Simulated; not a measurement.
# SiRu: an energy map of one atom, part 2 of 2

The task, for SiRu: map the energy of atom 1 (Si) over a plane.

DFT PBEsol, scalar-relativistic, plane waves, PAW.

## 8. At p = -0.300, q = -0.600

input.yaml reads:

```yaml
crystal:
  lattice:
    - [2.91612407, 0.0, 0.0]
    - [0.0, 2.91612407, 0.0]
    - [0.0, 0.0, 2.91612407]
  atoms:
    - { symbol: Si, position: [0.4272554839, 0.4272554839, 0.2942474375] }
    - { symbol: Ru, position: [0.0, 0.0, 0.0] }
basis:
  ecutwfc: 420
kpoints:
  mp_grid: { grid: [16, 16, 16] }
hamiltonian:
  xc: pbesol
scf:
  occupations: { method: gaussian, width: 0.15 }
output:
  forces: true
  stress: true
  eigenvalues: true
```

On the command line:

```sh
dft run input.yaml --threads 1 --pin off --max-ram 1228MiB --backend cpu --events-out ev --progress --plain --runs-dir out
```

Output:

```text
Warning: RAYON_NUM_THREADS=1 ignored (pool sized by the plan → 1); use --threads N
Engine: dft, aarch64-unknown-linux-gnu
Pseudopotentials: kind: paw
Pseudopotential: Si, paw, valence charge 4, recommended cutoff 420 eV (normal), Si.paw
Pseudopotential: Ru, paw, valence charge 16, recommended cutoff 420 eV (normal), Ru.paw
Functional definition: PBEsol
  exchange = pbesol_x
  correlation = pbesol_c
Crystal: 2 atoms, lattice volume = 24.798 Å³
Basis set: ecut = 420 eV, 461 PW (Γ), exchange–correlation on 40×40×40 points (8 copies of the dense FFT grid, shifted against one another)
Bands: 14, of which v1, the nominal top of the filled ones, is band 10 counted from 1 (9 counted from 0)
Symmetry: 2 space group operations
Space group: Cm (ITA 8), of the structure as read, at distance tolerance 2.9e-5 Å
k-points: 1098 of 4096 (time reversal used)
Non-local potential: Si, projectors of the file, l = 0: 2, l = 1: 2, l = 2: 2
Non-local potential: Ru, projectors of the file, l = 0: 3, l = 1: 2, l = 2: 2, l = 3: 1
PAW form: soft (Blöchl's): semilocal exchange-correlation on the pseudo side does not see the compensation charge
PAW frozen core: Si, regenerated for the run's functional, and the local potential with it (the file was generated under x = pbe(κ = 0.804, μ = 0.2195149727645171), c = pbe(β = 0.06672455060314922))
PAW frozen core: Ru, regenerated for the run's functional, and the local potential with it (the file was generated under x = pbe(κ = 0.804, μ = 0.2195149727645171), c = pbe(β = 0.06672455060314922))
PAW one-centre angular grid: Si, 110 points (default); XC on 64 Gauss nodes
PAW one-centre angular grid: Ru, 590 points (default); XC on 64 Gauss nodes
Initial density: superposition of atomic densities (neutral atoms: chi_scale 0, normalization atom), corrected by the library's trained network
Initial wavefunctions: pseudopotential atomic-orbital guess
Functional: x = pbesol(κ = 0.804, μ = 0.12345679012345678), c = pbesol(β = 0.046)
SCF iter   1: F=—  HF=-6437.491475 eV  |F-HF|=—  |Δ(HF+E_count)|=         —  Δρ=8.60e-3  dr2=1.08e-2  ethr=1.77e-3  ⟨swp⟩=5.0  Hψ=90983  notcnv=0
preconditioner: auto → none  [metal: Δε(μ)=0.026 eV  Ē_g=9.523 eV  σ=0.150 eV  W_gap=0.10  n_scr=6 (ndim 8)  ℏωp=25.8 eV  f_vac=0.000  D(μ)=0.24/eV (n_scr^D=0)  sad-step TF]
SCF iter   2: F=—  HF=-6437.487000 eV  |F-HF|=—  |Δ(HF+E_count)|=   4.48e-3  Δρ=4.84e-3  dr2=3.98e-3  ethr=5.38e-5  ⟨swp⟩=1.3  Hψ=24510  notcnv=0
SCF iter   3: F=—  HF=-6437.485934 eV  |F-HF|=—  |Δ(HF+E_count)|=   1.07e-3  Δρ=4.27e-4  dr2=1.97e-5  ethr=1.99e-5  ⟨swp⟩=2.2  Hψ=25534  notcnv=0
SCF iter   4: F=—  HF=-6437.485938 eV  |F-HF|=—  |Δ(HF+E_count)|=   3.55e-6  Δρ=1.28e-4  dr2=3.18e-6  ethr=9.83e-8  ⟨swp⟩=2.4  Hψ=25215  notcnv=0
SCF iter   5: F=—  HF=-6437.485937 eV  |F-HF|=—  |Δ(HF+E_count)|=   9.88e-7  Δρ=4.14e-5  dr2=3.20e-7  ethr=1.59e-8  ⟨swp⟩=2.4  Hψ=24264  notcnv=0
SCF iter   6: F=-6437.485937 eV  HF=-6437.485937 eV  |F-HF|=6.09e-10  |Δ(HF+E_count)|=   8.68e-8  Δρ=6.43e-6  dr2=4.17e-9  ethr=5.00e-10  ⟨swp⟩=5.1  Hψ=70254  notcnv=0
SCF 1 converged in 6 iterations: F = -6437.485937 eV  dr2 = 4.17e-9
SCF converged after 6 iterations
Free energy (F): -6437.485937 eV
Harris-Foulkes:  -6437.485937 eV  (|F-HF|=6.09e-10)
Internal energy: -6437.482982 eV  (E = F + TS)
E sigma→0 (E₀):  -6437.484459 eV
Entropy (-TS):   -0.002954 eV (-1.477 meV/atom)
Fermi energy:    19.640167 eV
--- Per-component energies (eV) ---
  E_band       = -73.950830
  E_kinetic    = 572.062236
  E_local      = -1719.106880  (includes V_loc(G=0)·N_el)
  E_nonlocal   = 374.854592
  E_hartree    = 609.588994
  E_xc         = -250.033489
  E_vxc        = -293.149795  (∫ρ·V_xc dr)
  E_paw        = -3900.508844  (= ΣΔE_a)
  E_vpaw       = -227.787794  (= ΣTr[D̂ρ^β])
  E_aug_tail   = -0.000222  (compensation charges beyond the density's cutoff)
  E_ewald      = -2124.624226
  E_core_change = 0.284857  (= ΣΔE_core)
  E_smearing   = -0.002954  (= −TS)
  E_closure    = 0.000000  (closes the sum)
  Σ components = -6437.485937   (vs F -6437.485937, Δ=0.00e0)
--- Forces (eV/Å), atoms counted from 1 ---
  atom   1  Si     4.50676873     4.50676873     5.80659909
  atom   2  Ru    -4.50675688    -4.50675688    -5.80657597
  max |Σ_I F_I| component: 2.31e-5 eV/Å
--- Stress (GPa, compression-positive) ---
       54.638383      23.343394      29.296068
       23.343394      54.638383      29.296068
       29.296073      29.296073      24.448527
  P = ⅓ Tr σ = 44.5751 GPa (445.751 kbar)
--- Band table (eV; the first three rows and the last of 1098) ---
  k-point 0: bands = ["-53.4431", "-23.7279", "-23.5135", "-23.2153", "6.4125", "13.2760", "13.7356", "16.9872", "18.2523", "18.4082", "23.0218", "23.1051", "24.2740", "27.0723"]
  k-point 1: bands = ["-53.4423", "-23.7283", "-23.5126", "-23.2247", "6.4827", "13.3008", "13.7490", "16.9619", "18.1425", "18.3408", "22.9899", "23.1665", "23.9546", "27.7182"]
  k-point 2: bands = ["-53.4399", "-23.7297", "-23.5099", "-23.2513", "6.6903", "13.3722", "13.7657", "16.8771", "17.8575", "18.1858", "22.2746", "23.5565", "24.0305", "28.8545"]
  k-point 1097: bands = ["-53.3746", "-23.9582", "-23.7491", "-23.4242", "11.2008", "12.5263", "12.6712", "17.0117", "19.7335", "19.9205", "21.0344", "21.4670", "23.0185", "26.4786"]
```

Wall time 37 s (1 thread of an Arm CPU, shared host); peak memory 0.7 GiB.

## 9. At p = -0.300, q = 0.000

input.yaml, as its differences from that of step 8:

```diff
@@ -6,3 +6,3 @@
   atoms:
-    - { symbol: Si, position: [0.4272554839, 0.4272554839, 0.2942474375] }
+    - { symbol: Si, position: [0.4272554839, 0.4272554839, 0.5] }
     - { symbol: Ru, position: [0.0, 0.0, 0.0] }
```

On the command line:

```sh
dft run input.yaml --threads 1 --pin off --max-ram 1228MiB --backend cpu --events-out ev --progress --plain --runs-dir out
```

Output:

```text
Warning: RAYON_NUM_THREADS=1 ignored (pool sized by the plan → 1); use --threads N
[... 7 set-up lines as earlier in the session ...]
Crystal: 2 atoms, lattice volume = 24.798 Å³
Basis set: ecut = 420 eV, 461 PW (Γ), exchange–correlation on 40×40×40 points (8 copies of the dense FFT grid, shifted against one another)
Bands: 14, of which v1, the nominal top of the filled ones, is band 10 counted from 1 (9 counted from 0)
Symmetry: 4 space group operations
Space group: Amm2 (ITA 38), of the structure as read, at distance tolerance 2.9e-5 Å
k-points: 657 of 4096 (time reversal used)
[... 10 set-up lines as earlier in the session ...]
SCF iter   1: F=—  HF=-6439.176827 eV  |F-HF|=—  |Δ(HF+E_count)|=         —  Δρ=9.13e-3  dr2=2.04e-2  ethr=1.77e-3  ⟨swp⟩=5.0  Hψ=51491  notcnv=0
preconditioner: auto → none  [metal: Δε(μ)=0.013 eV  Ē_g=9.144 eV  σ=0.150 eV  W_gap=0.05  n_scr=6 (ndim 8)  ℏωp=25.8 eV  f_vac=0.000  D(μ)=0.27/eV (n_scr^D=0)  sad-step TF]
SCF iter   2: F=—  HF=-6439.173145 eV  |F-HF|=—  |Δ(HF+E_count)|=   3.68e-3  Δρ=5.31e-3  dr2=7.74e-3  ethr=1.02e-4  ⟨swp⟩=1.1  Hψ=14507  notcnv=0
SCF iter   3: F=—  HF=-6439.171499 eV  |F-HF|=—  |Δ(HF+E_count)|=   1.65e-3  Δρ=4.73e-4  dr2=2.93e-5  ethr=3.87e-5  ⟨swp⟩=2.6  Hψ=14158  notcnv=0
SCF iter   4: F=—  HF=-6439.171527 eV  |F-HF|=—  |Δ(HF+E_count)|=   2.89e-5  Δρ=1.50e-4  dr2=5.00e-6  ethr=1.46e-7  ⟨swp⟩=2.0  Hψ=13903  notcnv=0
SCF iter   5: F=—  HF=-6439.171526 eV  |F-HF|=—  |Δ(HF+E_count)|=   1.07e-6  Δρ=4.72e-5  dr2=5.72e-7  ethr=2.50e-8  ⟨swp⟩=2.3  Hψ=13683  notcnv=0
SCF iter   6: F=-6439.171526 eV  HF=-6439.171526 eV  |F-HF|=1.95e-9  |Δ(HF+E_count)|=   1.85e-7  Δρ=6.33e-6  dr2=2.29e-9  ethr=5.00e-10  ⟨swp⟩=5.2  Hψ=42629  notcnv=0
SCF 1 converged in 6 iterations: F = -6439.171526 eV  dr2 = 2.29e-9
SCF converged after 6 iterations
Free energy (F): -6439.171526 eV
Harris-Foulkes:  -6439.171526 eV  (|F-HF|=1.95e-9)
Internal energy: -6439.168823 eV  (E = F + TS)
E sigma→0 (E₀):  -6439.170174 eV
Entropy (-TS):   -0.002704 eV (-1.352 meV/atom)
Fermi energy:    19.696395 eV
--- Per-component energies (eV) ---
  E_band       = -69.438144
  E_kinetic    = 565.008657
  E_local      = -1664.042563  (includes V_loc(G=0)·N_el)
  E_nonlocal   = 371.017872
  E_hartree    = 587.781407
  E_xc         = -248.173221
  E_vxc        = -290.833424  (∫ρ·V_xc dr)
  E_paw        = -3899.253402  (= ΣΔE_a)
  E_vpaw       = -226.151145  (= ΣTr[D̂ρ^β])
  E_aug_tail   = -0.000222  (compensation charges beyond the density's cutoff)
  E_ewald      = -2151.792209
  E_core_change = 0.284857  (= ΣΔE_core)
  E_smearing   = -0.002704  (= −TS)
  E_closure    = -0.000000  (closes the sum)
  Σ components = -6439.171526   (vs F -6439.171526, Δ=0.00e0)
--- Forces (eV/Å), atoms counted from 1 ---
  atom   1  Si     1.44867020     1.44867020     0.00000000
  atom   2  Ru    -1.44866331    -1.44866331     0.00000000
  max |Σ_I F_I| component: 6.88e-6 eV/Å
--- Stress (GPa, compression-positive) ---
        6.159264      11.217136       0.000000
       11.217136       6.159264       0.000000
        0.000000       0.000000       8.902744
  P = ⅓ Tr σ = 7.0738 GPa (70.738 kbar)
--- Band table (eV; the first three rows and the last of 657) ---
  k-point 0: bands = ["-53.3396", "-23.3437", "-23.3388", "-23.2559", "6.3416", "14.1347", "14.1690", "18.1829", "18.4829", "18.6405", "22.4139", "22.4538", "22.6588", "28.7652"]
  k-point 1: bands = ["-53.3387", "-23.3551", "-23.3376", "-23.2549", "6.4188", "14.1485", "14.2011", "18.0366", "18.4768", "18.5150", "21.9424", "22.6711", "23.0277", "28.5529"]
  k-point 2: bands = ["-53.3362", "-23.3872", "-23.3348", "-23.2521", "6.6479", "14.1606", "14.2947", "17.7014", "18.0798", "18.5649", "21.2007", "23.2280", "23.5996", "27.9962"]
  k-point 656: bands = ["-53.2724", "-23.5611", "-23.5510", "-23.4686", "12.1140", "12.3574", "12.4696", "16.5361", "20.2047", "20.2447", "22.0056", "22.2243", "22.2962", "26.0127"]
```

Run time: 21 s. Hardware: 1 thread of an Arm CPU, shared host; peak memory 0.53 GiB.

## 10. Point p = 0.000, q = -0.300

input.yaml, as its differences from that of step 9:

```diff
@@ -6,3 +6,3 @@
   atoms:
-    - { symbol: Si, position: [0.4272554839, 0.4272554839, 0.5] }
+    - { symbol: Si, position: [0.5, 0.5, 0.3971237187] }
     - { symbol: Ru, position: [0.0, 0.0, 0.0] }
```

On the command line:

```sh
dft run input.yaml --threads 1 --pin off --max-ram 1228MiB --backend cpu --events-out ev --progress --plain --runs-dir out
```

Output:

```text
[... 31 lines left out ...]
SCF 1 converged in 6 iterations: F = -6439.197493 eV  dr2 = 2.16e-9
SCF converged after 6 iterations
Free energy (F): -6439.197493 eV
Harris-Foulkes:  -6439.197493 eV  (|F-HF|=2.08e-9)
Internal energy: -6439.194222 eV  (E = F + TS)
E sigma→0 (E₀):  -6439.195858 eV
Entropy (-TS):   -0.003270 eV (-1.635 meV/atom)
Fermi energy:    19.690265 eV
--- Per-component energies (eV) ---
  E_band       = -69.410472
  E_kinetic    = 564.914105
  E_local      = -1663.474582  (includes V_loc(G=0)·N_el)
  E_nonlocal   = 370.980496
  E_hartree    = 587.553594
  E_xc         = -248.157178
  E_vxc        = -290.812999  (∫ρ·V_xc dr)
  E_paw        = -3899.232928  (= ΣΔE_a)
  E_vpaw       = -226.124300  (= ΣTr[D̂ρ^β])
  E_aug_tail   = -0.000187  (compensation charges beyond the density's cutoff)
  E_ewald      = -2152.062398
  E_core_change = 0.284857  (= ΣΔE_core)
  E_smearing   = -0.003270  (= −TS)
  E_closure    = -0.000000  (closes the sum)
  Σ components = -6439.197493   (vs F -6439.197493, Δ=0.00e0)
--- Forces (eV/Å), atoms counted from 1 ---
  atom   1  Si    -0.00000000     0.00000000     1.68835157
  atom   2  Ru    -0.00000000     0.00000000    -1.68834959
  max |Σ_I F_I| component: 1.98e-6 eV/Å
--- Stress (GPa, compression-positive) ---
        8.013385       0.000000       0.000000
        0.000000       8.013385       0.000000
        0.000000       0.000000       4.039745
  P = ⅓ Tr σ = 6.6888 GPa (66.888 kbar)
--- Band table (eV; the first three rows and the last of 405) ---
  k-point 0: bands = ["-53.3392", "-23.3398", "-23.3398", "-23.2544", "6.3349", "14.1380", "14.1894", "18.3647", "18.4748", "18.4748", "22.3933", "22.3933", "22.7031", "28.4919"]
  k-point 1: bands = ["-53.3383", "-23.3389", "-23.3389", "-23.2653", "6.4097", "14.1676", "14.1979", "18.3285", "18.3285", "18.3761", "22.3594", "22.5891", "22.5891", "28.8654"]
  k-point 2: bands = ["-53.3359", "-23.3362", "-23.3362", "-23.2962", "6.6316", "14.1954", "14.2535", "17.9671", "17.9671", "18.4087", "21.6133", "23.1008", "23.1008", "28.5034"]
  k-point 404: bands = ["-53.2719", "-23.5568", "-23.5568", "-23.4626", "12.0117", "12.4699", "12.4699", "16.5302", "20.1958", "20.2606", "21.9567", "21.9567", "22.5501", "26.2738"]
```

Wall time 14 s (1 thread of an Arm CPU, shared host); peak memory 0.43 GiB.

## 11. Results of the scan

Energy above the undisturbed cell in eV/cell; points alike by symmetry are filled in, and a dash was not computed:

```csv
p \ q,-0.600,-0.300,0.000,0.300,0.600
-0.600,5.690,2.577,1.547,2.577,5.690
-0.300,1.942,–,0.256,–,1.942
0.000,1.085,0.230,0.000,0.230,1.085
0.300,1.942,–,0.256,–,1.942
0.600,5.690,2.577,1.547,2.577,5.690
```

Pressure in GPa:

```
 p \ q  -0.600  -0.300  0.000  0.300  0.600
-0.600    96.8    52.7   36.8   52.7   96.8
-0.300    44.6       –    7.1      –   44.6
 0.000    29.9     6.7   -1.7    6.7   29.9
 0.300    44.6       –    7.1      –   44.6
 0.600    96.8    52.7   36.8   52.7   96.8
```

## 12. What came out

This closing draws on all 2 parts.

| quantity | value |
| --- | --- |
| highest point | 5.690 eV/cell at (p, q) = (-0.600, -0.600) |
| lowest point away from the origin | 0.230 eV/cell at (0.000, -0.300) |

What this shows: No computed point lies below the origin. Where forces pass 15 eV/Å atoms stand far too close, the PAW spheres overlap strongly and those numbers are rough.
